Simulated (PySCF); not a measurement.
**Selenium: the same states on changed settings**

An exercise on one series of results from a longer session: the logs are not shown, and one member is left open.

Method: unrestricted determinants in a Gaussian basis, no spin-orbit coupling in the energies. Code: PySCF 2.14.0.

7 further runs of the same task are left out: 7 set aside as unsound or not needed.

### The system

| Property | Result |
| --- | --- |
| Element | selenium (Z = 34) |
| Basis | aug-cc-pVDZ-DK (6s5p3d, 36 functions) |
| Hamiltonian | the spin-free X2C one-electron Hamiltonian (Gaussian nucleus) |
| State 1 | Se⁺: [Ar] 3d10 4s2 4p3, high-spin 4S determinant |
| State 2 | Se²⁺: [Ar] 3d10 4s2 4p2, high-spin 3P determinant |
| Methods | UHF, MN15, LDA, MP2, CCSD(T) |
| Core shells frozen in the correlated runs | valence: [Ar] 3d10 (for Se⁺) |

The outer shells:

Se+ [Ar] 3d10 4s2 4p3
```
[Ar] core
3d [↑↓][↑↓][↑↓][↑↓][↑↓]
4s [↑↓]
4p [↑ ][↑ ][↑ ]
```

Se2+ [Ar] 3d10 4s2 4p2
```
[Ar] core
3d [↑↓][↑↓][↑↓][↑↓][↑↓]
4s [↑↓]
4p [↑ ][↑ ][  ]
```

The sound run (aug-cc-pVDZ-DK, the spin-free X2C one-electron Hamiltonian (Gaussian nucleus), symmetry-adapted start, fine grid, valence correlation) gave:

| species | method | energy (hartree) |
| --- | --- | --- |
| Se⁺ | UHF | -2427.64781 |
| Se⁺ | MN15 | -2430.93375 |
| Se⁺ | LDA | -2425.75148 |
| Se⁺ | MP2 (valence) | -2427.70519 |
| Se⁺ | CCSD(T) (valence) | -2427.72077 |
| Se²⁺ | UHF | -2426.88192 |
| Se²⁺ | MN15 | -2430.14607 |
| Se²⁺ | LDA | -2424.96190 |
| Se²⁺ | MP2 (valence) | -2426.92590 |
| Se²⁺ | CCSD(T) (valence) | -2426.94297 |

One driver process ran all states and methods and kept the integrals in memory. Each run is shown as a PySCF script that sums up its settings (the driver passes frozen orbitals as a list and adds second-order terms of double hybrids); the logs are those of the runs themselves.

Set-up of the first run:

It was started by

```sh
$ OMP_NUM_THREADS=1 python atomrun2.py TASK.json OUT
```

File input.py:

```python
from pyscf import gto, scf, dft, mp, cc
import basis_set_exchange as bse
mol = gto.M(atom="Se 0 0 0", charge=1, spin=3, symmetry="D2h",
            basis=gto.basis.parse(bse.get_basis("aug-cc-pVDZ-DK", elements=["Se"], fmt="nwchem", header=False)),
            nucmod="G")
mf = scf.UHF(mol).sfx2c1e()
mf.irrep_nelec = {'Ag': (6, 6), 'B1g': (1, 1), 'B2g': (1, 1), 'B3g': (1, 1), 'B1u': (3, 2), 'B2u': (3, 2), 'B3u': (3, 2)}
mf.init_guess = "atom"
mf.max_cycle = 50
mf.kernel()
```

Among the steps run: Changed run, Se⁺: the ladder of methods; Changed run, Se²⁺, method by method.

One table of the session follows, with a row left open; its other results are not shown here.

Ionisation energy of Se⁺:

```
 method  sound run (eV)
    UHF          20.841
   MN15          21.434
    LDA          21.485
    MP2          21.206
SCS-MP2          21.078
   CCSD               ?
CCSD(T)          21.165
```

Estimate the missing values for CCSD.

As computed: sound run (eV): 21.159. In the column «sound run (eV)» it lies between SCS-MP2 (21.078) and CCSD(T) (21.165).

Timing: 20 of the runs behind this (PySCF) needed 0.01 to 1 s of wall time each (median 0.18 s), on one thread of Arm Neoverse V2. The hosts were shared, so the times are rough. Work shared with other runs, such as the integrals, isn't counted.
